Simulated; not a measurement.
# SiGeHO+ (quintet): correlated methods under varied settings, part 2 of 2

Gaussian basis; the settings change from run to run. The steps go on from the part before.

**7. CCSDT(Q)/B/STO-3G**

Contents of in.yaml:

```yaml
crystal:
  periodic: [false, false, false]
  atoms:
    - {symbol: O, position_ang: [0.000000, -0.840051, 1.630592]}
    - {symbol: Ge, position_ang: [0.000000, 0.254500, 0.376244]}
    - {symbol: Si, position_ang: [0.000000, -0.242609, -1.929541]}
    - {symbol: H, position_ang: [0.000000, 1.753269, 0.767147]}
basis:
  gaussian: {orbitals: STO-3G, fitting: {mean_field: def2-universal-jkfit}}
total_charge: 1
magnetization: {spin_polarized: false, initial_magnetization: 4}
hamiltonian: {xc: {name: r2SCAN}}
correlation: {method: ccsdt_q_b, electrons: valence}
scf: {omitted_lower_state_checks: [cluster_reference]}
```

Started as:

```console
$ dft run in.yaml --threads 1 --pin off --events-out ev --progress --plain --max-ram 2393MiB
```

What it wrote, shortened:

```text
Functional definition: r2SCAN
  name "r2SCAN"
  cite "Furness, Kaplan, Ning, Perdew & Sun, J. Phys. Chem. Lett. 11, 8208 (2020) doi:10.1021/acs.jpclett.0c02405"
  cite "Furness, Kaplan, Ning, Perdew & Sun, J. Phys. Chem. Lett. 11, 9248 (2020) doi:10.1021/acs.jpclett.0c03077"
  parent r2scan
[...]
489 factors; integrals over basis functions are off by at most 1.6e-2 eV
[...]
mean field -65677.22552391 eV, -2413.5935203813 hartree, gradient 1.7e-6 eV, S^2 6.000000; 8 other end points of the search recorded, 0 dependent functions left out
15 core orbitals not correlated: weight in the atoms' cores, before any rotation towards them, 0.999 or more for the frozen orbitals, at most 0.000 for the correlated occupied ones
reference -65616.74045520 eV, -2411.3707351045 hartree; 14, 10 occupied and 4, 8 virtual orbitals, 489 factors
second order -3.58676129 eV of doubles, -1.71190914 eV of singles
cycle   1  -4.46094016 eV  change    4.2e-1 eV  update   1.5e-1
[...]
cycle  25  -5.48958148 eV  change    3.6e-7 eV  update   2.2e-6
perturbative correction -0.01876382 eV, -0.0006895577 hartree
WARN: these amplitudes may be one of several solutions (largest doubles amplitude 0.16, level shift 1.61 eV)
Total energy: -65622.24880050 eV, -2411.5731630607 hartree
Checks for a lower state left out: cluster_reference
```

Run time: 31 s. Hardware: 1 thread of Arm Neoverse V1, shared host; peak memory 0.45 GiB.

From the report: correlation -5.5083 eV; T1 0.049; largest double amplitude 0.16. The orbitals are Kohn-Sham ones, so correlation energy and T1 don't compare with those on Hartree-Fock orbitals. The report flags that the cluster equations may have other roots.

**8. CCSD on ROHF/cc-pVDZ**

Contents of in.yaml:

```yaml
crystal:
  periodic: [false, false, false]
  atoms:
    - {symbol: O, position_ang: [0.000000, -0.840051, 1.630592]}
    - {symbol: Ge, position_ang: [0.000000, 0.254500, 0.376244]}
    - {symbol: Si, position_ang: [0.000000, -0.242609, -1.929541]}
    - {symbol: H, position_ang: [0.000000, 1.753269, 0.767147]}
basis:
  gaussian: {orbitals: cc-pVDZ}
total_charge: 1
magnetization: {spin_polarized: false, initial_magnetization: 4}
correlation: {method: ccsd, electrons: valence}
scf: {lower_state_search: off}
output: {forces: true}
```

The command is unchanged.

What it wrote, shortened:

```text
Functional definition: HF
  name "HF"
  cite "Fock, Z. Phys. 61, 126 (1930) doi:10.1007/BF01340294"
  parent pbe
[...]
684 factors; integrals over basis functions are off by at most 9.5e-4 eV
[...]
mean field -66376.53777686 eV, -2439.2927716665 hartree, gradient 2.5e-6 eV, S^2 6.000000; 0 other end points of the search recorded, 0 dependent functions left out
15 core orbitals not correlated: weight in the atoms' cores, before any rotation towards them, 1.000 or more for the frozen orbitals, at most 0.000 for the correlated occupied ones
reference -66376.53777686 eV, -2439.2927716665 hartree; 14, 10 occupied and 35, 39 virtual orbitals, 684 factors
second order -7.41171823 eV of doubles, -0.09937153 eV of singles
cycle   1  -8.06228778 eV  change   -5.5e-1 eV  update   1.0e-1
[...]
cycle  23  -8.56487065 eV  change    5.7e-8 eV  update   1.9e-7
[...]
Total energy: -66385.10264751 eV, -2439.6075248573 hartree
Atom 0 at     0.000000    -0.840051     1.630592 Å, force     0.000000    -2.652166     3.064247 eV/Å
Atom 1 at     0.000000     0.254500     0.376244 Å, force    -0.000000     3.044533    -3.962511 eV/Å
Atom 2 at     0.000000    -0.242609    -1.929541 Å, force    -0.000000    -0.045341     0.676475 eV/Å
Atom 3 at     0.000000     1.753269     0.767147 Å, force    -0.000000    -0.347025     0.221789 eV/Å
Dipole moment:     0.000000     0.246831    -0.569814 e Å
Checks for a lower state left out: starts, cluster_reference, orbital_swaps, neighbouring_geometries, increment
```

Wall time 18 s (1 thread of Arm Neoverse V1, shared host); peak memory 0.26 GiB.

From the report: correlation -8.5649 eV; T1 0.032; largest double amplitude 0.08.

**9. CCSD on UHF/def2-SVP**

Contents of in.yaml:

```yaml
crystal:
  periodic: [false, false, false]
  atoms:
    - {symbol: O, position_ang: [0.000000, -0.840051, 1.630592]}
    - {symbol: Ge, position_ang: [0.000000, 0.254500, 0.376244]}
    - {symbol: Si, position_ang: [0.000000, -0.242609, -1.929541]}
    - {symbol: H, position_ang: [0.000000, 1.753269, 0.767147]}
basis:
  gaussian: {orbitals: def2-SVP}
total_charge: 1
magnetization: {spin_polarized: true, initial_magnetization: 4}
correlation: {method: ccsd, electrons: outside_noble_gas}
scf: {lower_state_search: full}
```

Same command.

What it wrote, shortened:

```text
Functional definition: HF
  name "HF"
  cite "Fock, Z. Phys. 61, 126 (1930) doi:10.1007/BF01340294"
  parent pbe
[...]
659 factors; integrals over basis functions are off by at most 1.3e-3 eV
[...]
mean field -66365.99040777 eV, -2438.9051630016 hartree, gradient 2.3e-6 eV, S^2 6.015773; 18 other end points of the search recorded, 0 dependent functions left out
determinant -66365.99040777 eV, -2438.9051630016 hartree, with singles and doubles -66373.86235888 eV, -2439.1944518692 hartree
determinant -66365.50702494 eV, -2438.8873990103 hartree, with singles and doubles -66373.36476648 eV, -2439.1761656855 hartree
determinant -66363.65691804 eV, -2438.8194088356 hartree, with singles and doubles -66371.45362619 eV, -2439.1059325753 hartree
determinant -66363.65435278 eV, -2438.8193145642 hartree, with singles and doubles -66371.41288824 eV, -2439.1044354835 hartree
determinant -66365.99040777 eV, -2438.9051630016 hartree, with singles and doubles -66373.86775937 eV, -2439.1946503333 hartree
determinant -66365.50702494 eV, -2438.8873990103 hartree, with singles and doubles -66373.37135291 eV, -2439.1764077324 hartree
20 core orbitals not correlated: weight in the atoms' cores, before any rotation towards them, 0.982 or more for the frozen orbitals, at most 0.019 for the correlated occupied ones
reference -66365.99040777 eV, -2438.9051630016 hartree; 9, 5 occupied and 40, 44 virtual orbitals, 659 factors
second order -6.83794944 eV of doubles, -0.00000000 eV of singles
cycle   1  -7.87734825 eV  change    3.3e-6 eV  update   3.4e-6
Total energy: -66373.86775602 eV, -2439.1946502104 hartree
```

It took 32 s on 1 thread of Arm Neoverse V1, shared host.

From the report: ⟨S²⟩ of the determinant 6.016 (pure quintet: 6.00); correlation -7.8773 eV; T1 0.037; largest double amplitude 0.08.

**10. BCCD on UHF/cc-pVDZ**

in.yaml: that of step 9 with these lines changed.

```diff
@@ -8,6 +8,6 @@
 basis:
-  gaussian: {orbitals: def2-SVP}
+  gaussian: {orbitals: cc-pVDZ}
 total_charge: 1
 magnetization: {spin_polarized: true, initial_magnetization: 4}
-correlation: {method: ccsd, electrons: outside_noble_gas}
-scf: {lower_state_search: full}
+correlation: {method: bccd, electrons: outside_noble_gas}
+output: {forces: true}
```

The command is unchanged.

What it wrote, shortened:

```text
Functional definition: HF
  name "HF"
  cite "Fock, Z. Phys. 61, 126 (1930) doi:10.1007/BF01340294"
  parent pbe
[...]
684 factors; integrals over basis functions are off by at most 9.5e-4 eV
[...]
mean field -66376.69709758 eV, -2439.2986265947 hartree, gradient 3.2e-6 eV, S^2 6.016177; 10 other end points of the search recorded, 0 dependent functions left out
determinant -66376.69709758 eV, -2439.2986265947 hartree, with singles and doubles -66384.60331196 eV, -2439.5891746142 hartree
determinant -66376.22023962 eV, -2439.2811023879 hartree, with singles and doubles -66384.11479571 eV, -2439.5712219731 hartree
determinant -66374.40626460 eV, -2439.2144400358 hartree, with singles and doubles -66382.20079339 eV, -2439.5008836854 hartree
determinant -66374.40273975 eV, -2439.2143104999 hartree, with singles and doubles -66382.15632463 eV, -2439.4992494886 hartree
[...]
20 core orbitals not correlated: weight in the atoms' cores, before any rotation towards them, 0.981 or more for the frozen orbitals, at most 0.020 for the correlated occupied ones
reference -66376.69709758 eV, -2439.2986265947 hartree; 9, 5 occupied and 35, 39 virtual orbitals, 684 factors
second order -6.85660230 eV of doubles, -0.00000000 eV of singles
cycle   1  -7.87954086 eV  change    3.2e-2 eV  update   1.6e-2
[...]
cycle  21  -7.87973149 eV  change   -1.7e-8 eV  update   1.2e-7
[...]
Total energy: -66384.57682906 eV, -2439.5882013858 hartree
Atom 0 at     0.000000    -0.840051     1.630592 Å, force     0.000000    -2.725570     3.136702 eV/Å
Atom 1 at     0.000000     0.254500     0.376244 Å, force    -0.000000     3.066983    -3.965980 eV/Å
Atom 2 at     0.000000    -0.242609    -1.929541 Å, force    -0.000000    -0.067264     0.591468 eV/Å
Atom 3 at     0.000000     1.753269     0.767147 Å, force    -0.000000    -0.274149     0.237810 eV/Å
Dipole moment:    -0.000000     0.248121    -0.571332 e Å
```

Run time: 29 s. Hardware: 1 thread of Arm Neoverse V1, shared host; peak memory 0.26 GiB.

From the report: ⟨S²⟩ of the determinant 6.016 (pure quintet: 6.00); correlation -7.8797 eV; largest double amplitude 0.08.

**11. The runs in one table**

Where basis and cores are those of an earlier UCCSDT(Q)/cc-pVDZ run (-66384.9616 eV), and the state is the same kind, the miss against it is given. † marks a result that the program doubts.

```
                                                  level         correlated  functions  energy (eV)  from UCCSDT(Q) (meV)   time
                                      MP2 on UHF/STO-3G  outside noble gas         33  -65621.1985                        2.2 s
                                   MRCISD+Q(4,6)/STO-3G  outside noble gas         33  -65622.1132                        4.2 s
                       BCCD/cc-pVDZ (on B3LYP orbitals)  outside noble gas         64  -66384.3455                 616.1   21 s
                                               HF/6-31G                            53  -66366.5025                        3.5 s
MRCISD+Q(relaxed)(4,5)/STO-3G (beside a point charge) †                all         33  -65623.7493                        3.2 s
               CCSDT(Q)/B/STO-3G (on r2SCAN orbitals) †            valence         33  -65622.2488                         31 s
                                   CCSD on ROHF/cc-pVDZ            valence         64  -66385.1026                         18 s
                                   CCSD on UHF/def2-SVP  outside noble gas         69  -66373.8678                         32 s
                                    BCCD on UHF/cc-pVDZ  outside noble gas         64  -66384.5768                 384.8   29 s
```

**12. What came out**

What follows sums up all 2 parts.

```
quantity                       value
    runs                           9
quickest    MP2 on UHF/STO-3G, 2.2 s
 slowest  CCSD on UHF/def2-SVP, 32 s
```

What this shows: Total energies in different bases, with other cores or another treatment of relativity can't be set against each other. CCSD on UHF/def2-SVP took 14 times as long as MP2 on UHF/STO-3G; the jobs differ in more than the method. Among the correlated runs with a miss given, it spans +385 to +616 meV. Cores frozen from Kohn-Sham orbitals shift the total energy.
